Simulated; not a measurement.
# SiO2: gradients and densities at the nuclei, part 2 of 3

What field gradients would nuclear probes meet in SiO2? The gradients are computed first, then checked by further runs. The cell is a computed entry of the Materials Project. Planned: a single point, then r2SCAN, then a check of preconditioner with lower_state_search.

DFT, PBE, plane-wave PAW, default files, scalar-relativistic, as far as a step names no other. Earlier steps stand in the parts before.

## Step 3: Functional r2SCAN

Input file input.yaml:

```yaml
crystal:
  lattice:
    - [7.52578722, 0.0, 0.0]
    - [0.0, 7.52578722, 0.0]
    - [0.0, 0.0, 8.68358089]
  atoms:
    - { symbol: Si, position: [0.91597476, 0.08402524, 0.25] }
    - { symbol: Si, position: [0.37979734, 0.82611476, 0.99700326] }
    - { symbol: Si, position: [0.82611476, 0.37979734, 0.00299674] }
    - { symbol: Si, position: [0.12020266, 0.32611476, 0.75299674] }
    - { symbol: Si, position: [0.87979734, 0.67388524, 0.25299674] }
    - { symbol: Si, position: [0.58402524, 0.58402524, 0.5] }
    - { symbol: Si, position: [0.67388524, 0.87979734, 0.74700326] }
    - { symbol: Si, position: [0.41597476, 0.41597476, 0.0] }
    - { symbol: Si, position: [0.17388524, 0.62020266, 0.50299674] }
    - { symbol: Si, position: [0.32611476, 0.12020266, 0.24700326] }
    - { symbol: Si, position: [0.62020266, 0.17388524, 0.49700326] }
    - { symbol: Si, position: [0.08402524, 0.91597476, 0.75] }
    - { symbol: O, position: [0.37609082, 0.94462553, 0.15050774] }
    - { symbol: O, position: [0.37959727, 0.6159041, 0.45371827] }
    - { symbol: O, position: [0.79647862, 0.13624617, 0.39673274] }
    - { symbol: O, position: [0.87959727, 0.8840959, 0.79628173] }
    - { symbol: O, position: [0.62390918, 0.05537447, 0.65050774] }
    - { symbol: O, position: [0.8840959, 0.87959727, 0.20371827] }
    - { symbol: O, position: [0.20352138, 0.86375383, 0.89673274] }
    - { symbol: O, position: [0.94462553, 0.37609082, 0.84949226] }
    - { symbol: O, position: [0.87609082, 0.55537447, 0.09949226] }
    - { symbol: O, position: [0.05537447, 0.62390918, 0.34949226] }
    - { symbol: O, position: [0.12040273, 0.1159041, 0.29628173] }
    - { symbol: O, position: [0.29647862, 0.36375383, 0.85326726] }
    - { symbol: O, position: [0.12390918, 0.44462553, 0.59949226] }
    - { symbol: O, position: [0.6159041, 0.37959727, 0.54628173] }
    - { symbol: O, position: [0.44462553, 0.12390918, 0.40050774] }
    - { symbol: O, position: [0.13624617, 0.79647862, 0.60326726] }
    - { symbol: O, position: [0.63624617, 0.70352138, 0.64673274] }
    - { symbol: O, position: [0.55537447, 0.87609082, 0.90050774] }
    - { symbol: O, position: [0.1159041, 0.12040273, 0.70371827] }
    - { symbol: O, position: [0.62040273, 0.3840959, 0.95371827] }
    - { symbol: O, position: [0.70352138, 0.63624617, 0.35326726] }
    - { symbol: O, position: [0.3840959, 0.62040273, 0.04628173] }
    - { symbol: O, position: [0.36375383, 0.29647862, 0.14673274] }
    - { symbol: O, position: [0.86375383, 0.20352138, 0.10326726] }
kpoints:
  mp_grid: { grid: [3, 3, 3] }
scf:
  occupations: { method: fermi_dirac, width: 0.02 }
hamiltonian:
  xc: r2scan
  pseudopotentials: { kind: paw }
output:
  forces: true
  stress: true
  populations: true
  efg: { quadrupole_moments_barn: { O: -0.02558 }, contact_densities: true }
```

The run is started by

```console
$ dft run input.yaml --threads 1 --pin off --max-ram 2560MiB --backend cpu --events-out ev --progress --plain --runs-dir out
```

What it wrote:

```text
Warning: RAYON_NUM_THREADS=1 ignored (pool sized by the plan → 1); use --threads N
Engine: dft, aarch64-unknown-linux-gnu
Pseudopotentials: kind: paw
Pseudopotential: Si, paw, valence charge 4, recommended cutoff 500 eV (meta_gga), Si.paw
Pseudopotential: O, paw, valence charge 6, recommended cutoff 500 eV (meta_gga), O.paw
Functional definition: r2SCAN
  parameter k0 = 0.174
  parameter k1 = 0.065
  parameter a1 = 4.9479
  exchange = r2scan_x(k0 = k0, k1 = k1, a1 = a1)
  correlation = r2scan_c
Crystal: 36 atoms, lattice volume = 491.816 Å³
Basis set: ecut = 500 eV, 12527 PW (Γ), exchange–correlation on 240×240×256 points (64 copies of the dense FFT grid, shifted against one another)
Bands: 132, of which v1, the nominal top of the filled ones, is band 96 counted from 1 (95 counted from 0)
Symmetry: 8 space group operations
Space group: P43212 (ITA 96), of the structure as read, at distance tolerance 7.9e-5 Å
k-points: 6 of 27
Non-local potential: Si, projectors of the file, l = 0: 2, l = 1: 2, l = 2: 2
Non-local potential: O, projectors of the file, l = 0: 2, l = 1: 2, l = 2: 1
PAW form: soft (Blöchl's): semilocal exchange-correlation on the pseudo side does not see the compensation charge
PAW frozen core: Si, regenerated for the run's functional (the file was generated under x = pbe(κ = 0.804, μ = 0.2195149727645171), c = pbe(β = 0.06672455060314922))
PAW frozen core: O, regenerated for the run's functional (the file was generated under x = pbe(κ = 0.804, μ = 0.2195149727645171), c = pbe(β = 0.06672455060314922))
PAW one-centre angular grid: Si, 302 points (default); XC on 160 Gauss nodes
PAW one-centre angular grid: O, 302 points (default); XC on 160 Gauss nodes
Initial density: superposition of atomic densities (neutral atoms: chi_scale 0, normalization atom), corrected by the library's trained network
Initial wavefunctions: pseudopotential atomic-orbital guess
Functional: x = r2scan, c = r2scan; τ floored in thin density (d = 2e-4 eV/Å³)
SCF iter   1: F=—  HF=-21359.759801 eV  |F-HF|=—  |Δ(HF+E_count)|=         —  Δρ=6.66e-3  dr2=2.20e-1  dr2_τ=3.16e0  ethr=1.77e-3  ⟨swp⟩=6.8  Hψ=3903  notcnv=0  defer=42
preconditioner: auto → Resta (q_TF=auto, 2.332 Å⁻¹)  ε∞=2.7  [insulator: Δε(μ)=6.432 eV  Ē_g=18.027 eV  σ=0.020 eV  W_gap=1.00  n_scr=98 (ndim 8)  ℏωp=23.2 eV  f_vac=0.190  D(μ)=0.00/eV (n_scr^D=0)  ε∞_Penn≈2.7]
SCF iter   2: F=—  HF=-21360.784434 eV  |F-HF|=—  |Δ(HF+E_count)|=    1.02e0  Δρ=4.45e-3  dr2=6.34e-2  dr2_τ=5.23e-3  ethr=1.15e-4  ⟨swp⟩=3.0  Hψ=1556  notcnv=0  defer=182
SCF iter   3: F=—  HF=-21360.776075 eV  |F-HF|=—  |Δ(HF+E_count)|=   8.36e-3  Δρ=7.13e-4  dr2=2.31e-3  dr2_τ=7.38e-4  ethr=3.30e-5  ⟨swp⟩=2.0  Hψ=1076  notcnv=0  defer=182
SCF iter   4: F=—  HF=-21360.775959 eV  |F-HF|=—  |Δ(HF+E_count)|=   1.16e-4  Δρ=2.78e-4  dr2=2.14e-4  dr2_τ=3.16e-5  ethr=1.20e-6  ⟨swp⟩=2.0  Hψ=1194  notcnv=0  defer=182
SCF iter   5: F=—  HF=-21360.775937 eV  |F-HF|=—  |Δ(HF+E_count)|=   2.19e-5  Δρ=7.49e-5  dr2=1.57e-5  dr2_τ=2.87e-6  ethr=1.12e-7  ⟨swp⟩=2.0  Hψ=1074  notcnv=0  defer=182
SCF iter   6: F=—  HF=-21360.775981 eV  |F-HF|=—  |Δ(HF+E_count)|=   4.45e-5  Δρ=2.72e-5  dr2=3.95e-6  dr2_τ=1.32e-7  ethr=8.19e-9  ⟨swp⟩=2.0  Hψ=1098  notcnv=0  defer=182
SCF iter   7: F=—  HF=-21360.775982 eV  |F-HF|=—  |Δ(HF+E_count)|=   9.27e-7  Δρ=5.29e-6  dr2=1.70e-7  dr2_τ=1.34e-8  ethr=2.06e-9  ⟨swp⟩=2.0  Hψ=1178  notcnv=0  defer=182
SCF iter   8: F=-21360.775982 eV  HF=-21360.775982 eV  |F-HF|=4.29e-9  |Δ(HF+E_count)|=   8.19e-8  Δρ=2.31e-6  dr2=2.40e-8  dr2_τ=4.89e-10  ethr=5.21e-11  ⟨swp⟩=14.2  Hψ=4381  notcnv=0
SCF 1 converged in 8 iterations: F = -21360.775982 eV  dr2 = 2.40e-8
SCF converged after 8 iterations
Free energy (F): -21360.775982 eV
Harris-Foulkes:  -21360.775982 eV  (|F-HF|=4.29e-9)
Internal energy: -21360.775982 eV  (E = F + TS)
E sigma→0 (E₀):  -21360.775982 eV
Fermi energy:    4.513851 eV
--- Per-component energies (eV) ---
  E_band       = -1116.531201
  E_kinetic    = 4864.265092
  E_local      = -12764.621183  (includes V_loc(G=0)·N_el)
  E_nonlocal   = 1416.168579
  E_hartree    = 4650.592551
  E_xc         = -2399.841446
  E_vxc        = -3177.051662  (∫ρ·V_xc dr)
  E_paw        = -10104.541582  (= ΣΔE_a)
  E_vpaw       = -956.857201  (= ΣTr[D̂ρ^β])
  E_aug_tail   = 0.025202  (compensation charges beyond the density's cutoff)
  E_vtau       = 200.342597  (kinetic-family band-sum trace: ∫τ·v_τ [+ j·A + Jᵃ·Aᵃ] dr)
  E_ewald      = -7021.139417
  E_core_change = -1.683778  (= ΣΔE_core)
  E_smearing   = -0.000000  (= −TS)
  E_closure    = 0.000000  (closes the sum)
  Σ components = -21360.775982   (vs F -21360.775982, Δ=0.00e0)
--- Forces (eV/Å), atoms counted from 1 ---
  atom   1  Si     0.00082387    -0.00082387     0.00000000
  atom   2  Si    -0.00507492    -0.00163143    -0.03192346
  atom   3  Si    -0.00163143    -0.00507492     0.03192346
  atom   4  Si     0.00507492    -0.00163143     0.03192346
  atom   5  Si    -0.00507492     0.00163143     0.03192346
  atom   6  Si    -0.00082387    -0.00082387     0.00000000
  atom   7  Si     0.00163143    -0.00507492    -0.03192346
  atom   8  Si     0.00082387     0.00082387     0.00000000
  atom   9  Si     0.00163143     0.00507492     0.03192346
  atom  10  Si    -0.00163143     0.00507492    -0.03192346
  atom  11  Si     0.00507492     0.00163143    -0.03192346
  atom  12  Si    -0.00082387     0.00082387     0.00000000
  atom  13  O      0.00067018    -0.01539125     0.01464883
  atom  14  O     -0.00012893     0.00465919    -0.01526654
  atom  15  O     -0.00774461     0.00565258     0.01387300
  atom  16  O     -0.00012893    -0.00465919     0.01526654
  atom  17  O     -0.00067018     0.01539125     0.01464883
  atom  18  O     -0.00465919    -0.00012893    -0.01526654
  atom  19  O      0.00774461    -0.00565258     0.01387300
  atom  20  O     -0.01539125     0.00067018    -0.01464883
  atom  21  O      0.00067018     0.01539125    -0.01464883
  atom  22  O      0.01539125    -0.00067018    -0.01464883
  atom  23  O      0.00012893     0.00465919     0.01526654
  atom  24  O     -0.00774461    -0.00565258    -0.01387300
  atom  25  O     -0.00067018    -0.01539125    -0.01464883
  atom  26  O      0.00465919    -0.00012893     0.01526654
  atom  27  O     -0.01539125    -0.00067018     0.01464883
  atom  28  O      0.00565258    -0.00774461    -0.01387300
  atom  29  O      0.00565258     0.00774461     0.01387300
  atom  30  O      0.01539125     0.00067018     0.01464883
  atom  31  O      0.00465919     0.00012893    -0.01526654
  atom  32  O      0.00012893    -0.00465919    -0.01526654
  atom  33  O      0.00774461     0.00565258    -0.01387300
  atom  34  O     -0.00465919     0.00012893     0.01526654
  atom  35  O     -0.00565258    -0.00774461     0.01387300
  atom  36  O     -0.00565258     0.00774461    -0.01387300
  max |Σ_I F_I| component: 1.73e-17 eV/Å
--- Stress (GPa, compression-positive) ---
        0.100983       0.000000       0.000000
        0.000000       0.100983       0.000000
        0.000000       0.000000       0.146526
  P = ⅓ Tr σ = 0.1162 GPa (1.162 kbar)
--- PAW observables at the nuclei: V_zz in 10²¹ V/m², potentials from the cell's mean, atoms counted from 1 ---
  atom   1  Si V_zz =    +0.832444   η = 0.1290   by run symmetry: allowed
            electrostatic potential = -1353.317520 V   contact ρ = 12779.315486 e/Å³
  atom   2  Si V_zz =    -0.776120   η = 0.6196   by run symmetry: allowed
            electrostatic potential = -1353.326486 V   contact ρ = 12779.309342 e/Å³
  atom   3  Si V_zz =    -0.776120   η = 0.6196   by run symmetry: allowed
            electrostatic potential = -1353.326486 V   contact ρ = 12779.309342 e/Å³
  atom   4  Si V_zz =    -0.776120   η = 0.6196   by run symmetry: allowed
            electrostatic potential = -1353.326486 V   contact ρ = 12779.309342 e/Å³
  atom   5  Si V_zz =    -0.776120   η = 0.6196   by run symmetry: allowed
            electrostatic potential = -1353.326486 V   contact ρ = 12779.309342 e/Å³
  atom   6  Si V_zz =    +0.832444   η = 0.1290   by run symmetry: allowed
            electrostatic potential = -1353.317520 V   contact ρ = 12779.315486 e/Å³
  atom   7  Si V_zz =    -0.776120   η = 0.6196   by run symmetry: allowed
            electrostatic potential = -1353.326486 V   contact ρ = 12779.309342 e/Å³
  atom   8  Si V_zz =    +0.832444   η = 0.1290   by run symmetry: allowed
            electrostatic potential = -1353.317520 V   contact ρ = 12779.315486 e/Å³
  atom   9  Si V_zz =    -0.776120   η = 0.6196   by run symmetry: allowed
            electrostatic potential = -1353.326486 V   contact ρ = 12779.309342 e/Å³
  atom  10  Si V_zz =    -0.776120   η = 0.6196   by run symmetry: allowed
            electrostatic potential = -1353.326486 V   contact ρ = 12779.309342 e/Å³
  atom  11  Si V_zz =    -0.776120   η = 0.6196   by run symmetry: allowed
            electrostatic potential = -1353.326486 V   contact ρ = 12779.309342 e/Å³
  atom  12  Si V_zz =    +0.832444   η = 0.1290   by run symmetry: allowed
            electrostatic potential = -1353.317520 V   contact ρ = 12779.315486 e/Å³
  atom  13  O  V_zz =    +9.529743   η = 0.1051   by run symmetry: allowed   C_q = -5.8944 MHz
            electrostatic potential = -618.521071 V   contact ρ = 2148.071741 e/Å³
  atom  14  O  V_zz =    +9.376364   η = 0.1410   by run symmetry: allowed   C_q = -5.7995 MHz
            electrostatic potential = -618.554866 V   contact ρ = 2148.234215 e/Å³
  atom  15  O  V_zz =    +9.624310   η = 0.0456   by run symmetry: allowed   C_q = -5.9528 MHz
            electrostatic potential = -618.453846 V   contact ρ = 2148.006134 e/Å³
  atom  16  O  V_zz =    +9.376364   η = 0.1410   by run symmetry: allowed   C_q = -5.7995 MHz
            electrostatic potential = -618.554866 V   contact ρ = 2148.234215 e/Å³
  atom  17  O  V_zz =    +9.529743   η = 0.1051   by run symmetry: allowed   C_q = -5.8944 MHz
            electrostatic potential = -618.521071 V   contact ρ = 2148.071741 e/Å³
  atom  18  O  V_zz =    +9.376364   η = 0.1410   by run symmetry: allowed   C_q = -5.7995 MHz
            electrostatic potential = -618.554866 V   contact ρ = 2148.234215 e/Å³
  atom  19  O  V_zz =    +9.624310   η = 0.0456   by run symmetry: allowed   C_q = -5.9528 MHz
            electrostatic potential = -618.453846 V   contact ρ = 2148.006134 e/Å³
  atom  20  O  V_zz =    +9.529743   η = 0.1051   by run symmetry: allowed   C_q = -5.8944 MHz
            electrostatic potential = -618.521071 V   contact ρ = 2148.071741 e/Å³
  atom  21  O  V_zz =    +9.529743   η = 0.1051   by run symmetry: allowed   C_q = -5.8944 MHz
            electrostatic potential = -618.521071 V   contact ρ = 2148.071741 e/Å³
  atom  22  O  V_zz =    +9.529743   η = 0.1051   by run symmetry: allowed   C_q = -5.8944 MHz
            electrostatic potential = -618.521071 V   contact ρ = 2148.071741 e/Å³
  atom  23  O  V_zz =    +9.376364   η = 0.1410   by run symmetry: allowed   C_q = -5.7995 MHz
            electrostatic potential = -618.554866 V   contact ρ = 2148.234215 e/Å³
  atom  24  O  V_zz =    +9.624310   η = 0.0456   by run symmetry: allowed   C_q = -5.9528 MHz
            electrostatic potential = -618.453846 V   contact ρ = 2148.006134 e/Å³
  atom  25  O  V_zz =    +9.529743   η = 0.1051   by run symmetry: allowed   C_q = -5.8944 MHz
            electrostatic potential = -618.521071 V   contact ρ = 2148.071741 e/Å³
  atom  26  O  V_zz =    +9.376364   η = 0.1410   by run symmetry: allowed   C_q = -5.7995 MHz
            electrostatic potential = -618.554866 V   contact ρ = 2148.234215 e/Å³
  atom  27  O  V_zz =    +9.529743   η = 0.1051   by run symmetry: allowed   C_q = -5.8944 MHz
            electrostatic potential = -618.521071 V   contact ρ = 2148.071741 e/Å³
  atom  28  O  V_zz =    +9.624310   η = 0.0456   by run symmetry: allowed   C_q = -5.9528 MHz
            electrostatic potential = -618.453846 V   contact ρ = 2148.006134 e/Å³
  atom  29  O  V_zz =    +9.624310   η = 0.0456   by run symmetry: allowed   C_q = -5.9528 MHz
            electrostatic potential = -618.453846 V   contact ρ = 2148.006134 e/Å³
  atom  30  O  V_zz =    +9.529743   η = 0.1051   by run symmetry: allowed   C_q = -5.8944 MHz
            electrostatic potential = -618.521071 V   contact ρ = 2148.071741 e/Å³
  atom  31  O  V_zz =    +9.376364   η = 0.1410   by run symmetry: allowed   C_q = -5.7995 MHz
            electrostatic potential = -618.554866 V   contact ρ = 2148.234215 e/Å³
  atom  32  O  V_zz =    +9.376364   η = 0.1410   by run symmetry: allowed   C_q = -5.7995 MHz
            electrostatic potential = -618.554866 V   contact ρ = 2148.234215 e/Å³
  atom  33  O  V_zz =    +9.624310   η = 0.0456   by run symmetry: allowed   C_q = -5.9528 MHz
            electrostatic potential = -618.453846 V   contact ρ = 2148.006134 e/Å³
  atom  34  O  V_zz =    +9.376364   η = 0.1410   by run symmetry: allowed   C_q = -5.7995 MHz
            electrostatic potential = -618.554866 V   contact ρ = 2148.234215 e/Å³
  atom  35  O  V_zz =    +9.624310   η = 0.0456   by run symmetry: allowed   C_q = -5.9528 MHz
            electrostatic potential = -618.453846 V   contact ρ = 2148.006134 e/Å³
  atom  36  O  V_zz =    +9.624310   η = 0.0456   by run symmetry: allowed   C_q = -5.9528 MHz
            electrostatic potential = -618.453846 V   contact ρ = 2148.006134 e/Å³
--- Band table (eV; the first three rows and the last of 6) ---
[... 4 lines left out ...]
--- Löwdin populations: 36 sites ---
  site symbol       q [e]
     0     Si      2.1311
     1     Si      2.1288
     2     Si      2.1288
     3     Si      2.1288
     4     Si      2.1288
     5     Si      2.1311
     6     Si      2.1288
     7     Si      2.1311
     8     Si      2.1288
     9     Si      2.1288
    10     Si      2.1288
    11     Si      2.1311
    12      O      6.8273
    13      O      6.8232
    14      O      6.8343
    15      O      6.8232
    16      O      6.8273
    17      O      6.8232
    18      O      6.8343
    19      O      6.8273
    20      O      6.8273
    21      O      6.8273
    22      O      6.8232
    23      O      6.8343
    24      O      6.8273
    25      O      6.8232
    26      O      6.8273
    27      O      6.8343
    28      O      6.8343
    29      O      6.8273
    30      O      6.8232
    31      O      6.8232
    32      O      6.8343
    33      O      6.8232
    34      O      6.8343
    35      O      6.8343
  spilling = 0.013370 (of n_electrons = 192.000000)
```

Wall time 2.4 min (1 thread of Arm Neoverse V1, shared host); peak memory 1.6 GiB.

State: gap on the mesh 6.38 eV, largest force 0.032 eV/Å, pressure 0.1 GPa.

Beside the values of step 2 (V_zz in 10²¹ V/m²):

```csv
site,atoms,"V_zz, PBE","V_zz, r2SCAN","η, PBE","η, r2SCAN"
Si1,"1, 6, 8, …",0.89,0.83,0.12,0.13
Si2,"2, 3, 4, …",-0.80,-0.78,0.60,0.62
O13,"13, 17, 20, …",9.69,9.53,0.10,0.11
O14,"14, 16, 18, …",9.53,9.38,0.14,0.14
O15,"15, 19, 24, …",9.80,9.62,0.04,0.05
```

The sizes of the gradients above 0.15 moved by 1.8 % in the median, 6 % at the site that moves most (small gradients counted from 0.15; Si1, 0.89 to 0.83). The cutoff follows the datasets, from 420 to 500 eV.

(Part 2 of 3 ends here.)
